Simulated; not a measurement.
**Ba2SrN2: which structure is lowest**

Aim: relax 2 candidate structures of Ba2SrN2 by the same steps and rank them by energy.

Computed with an electronic-structure code (DFT PBE, scalar-relativistic, plane waves, PAW, unless a step's input says otherwise).

4 further runs of the same task are left out: 4 set aside as unsound or not needed.

### 1 The structure to begin with

It takes space group P-3m1 (No. 164, trigonal). Conventional cell: a = 3.931 Å, b = 3.931 Å, c = 10.561 Å, α = 90.00°, β = 90.00°, γ = 120.00°. Ba (site symmetry 3m) has 3 N at 2.62 Å as nearest neighbours. Sr (site symmetry -3m) is surrounded by 6 N at 2.83 Å. Around N (site symmetry 3m) lie 3 Ba at 2.62 Å and 3 Sr at 2.83 Å.

Coordinates:

```cif
data_structure
_symmetry_space_group_name_H-M 'P 1'
_symmetry_Int_Tables_number 1
_cell_length_a 3.9306
_cell_length_b 3.9306
_cell_length_c 10.5607
_cell_angle_alpha 90.000
_cell_angle_beta 90.000
_cell_angle_gamma 120.000
_cell_volume 141.30
loop_
_atom_site_label
_atom_site_type_symbol
_atom_site_fract_x
_atom_site_fract_y
_atom_site_fract_z
_atom_site_occupancy
Ba1 Ba 0.66667 0.33333 0.21548 1
Ba2 Ba 0.33333 0.66667 0.78452 1
Sr1 Sr 0.00000 0.00000 0.50000 1
N1 N 0.66667 0.33333 0.66074 1
N2 N 0.33333 0.66667 0.33926 1
```

This is candidate A: structure listed in a database for this formula (P-3m1, No. 164).

### 2 Quick check of gap, pressure and forces (candidate A)

input.yaml reads:

```yaml
crystal:
  lattice:
    - [3.9305736137, 0.0, 0.0]
    - [-1.9652868068, 3.4039766009, 0.0]
    - [0.0, 0.0, 10.5606640099]
  atoms:
    - { symbol: Ba, position: [0.66666667, 0.33333333, 0.215478] }
    - { symbol: Ba, position: [0.33333333, 0.66666667, 0.784522] }
    - { symbol: Sr, position: [0.0, 0.0, 0.5] }
    - { symbol: "N", position: [0.66666667, 0.33333333, 0.660744] }
    - { symbol: "N", position: [0.33333333, 0.66666667, 0.339256] }
basis:
  ecutwfc: 420
kpoints:
  mp_grid: { grid: [6, 6, 2] }
hamiltonian:
  xc: pbe
scf:
  occupations: { method: gaussian, width: 0.1 }
  lower_state_search: "off"
output:
  forces: true
  stress: true
  eigenvalues: true
```

Command:

```bash
$ dft run input.yaml --threads 1 --pin off --max-ram 2560MiB --backend cpu --events-out ev --progress --plain --runs-dir out
```

The log of the run, shortened:

```text
[...]
SCF converged after 7 iterations
Free energy (F): -16213.575734 eV
[...]
E sigma→0 (E₀):  -16213.571979 eV
Entropy (-TS):   -0.007511 eV (-1.502 meV/atom)
Fermi energy:    7.208487 eV
[...]
--- Forces (eV/Å), atoms counted from 1 ---
  atom   1  Ba     0.00000000    -0.00000000     0.25289587
  atom   2  Ba    -0.00000000     0.00000000    -0.25289587
  atom   3  Sr    -0.00000000     0.00000000     0.00000000
  atom   4  N     -0.00000000     0.00000000     0.21498874
  atom   5  N      0.00000000    -0.00000000    -0.21498874
[...]
--- Stress (GPa, compression-positive) ---
       -1.148274      -0.000000       0.000000
        0.000000      -1.148274      -0.000000
        0.000000       0.000000      -0.886563
  P = ⅓ Tr σ = -1.0610 GPa (-10.610 kbar)
--- Band table (eV; the first three rows and the last of 14) ---
  k-point 0: bands = ["-26.3134", "-19.4677", "-19.4646", "-8.5860", "-8.1992", "-8.1992", "-5.7498", "-5.4146", "-4.1969", "-4.1969", "-4.1911", "-4.1911", "-2.8413", "-2.6163", "5.3795", "6.4444", "6.5200", "6.5200", "6.6614", "6.8677", "6.8677", "10.0300", "10.2826", "11.4811", "11.4811"]
[...]
```

Wall time 3.2 s (1 thread of Arm Neoverse V2, shared host); peak memory 0.38 GiB.

Read-out: pressure -1.1 GPa, largest force 0.25 eV/Å, gap on this mesh none (metal). By this gap the next run takes a mesh of 12×12×4.

(Part 1 of 4 ends here.)
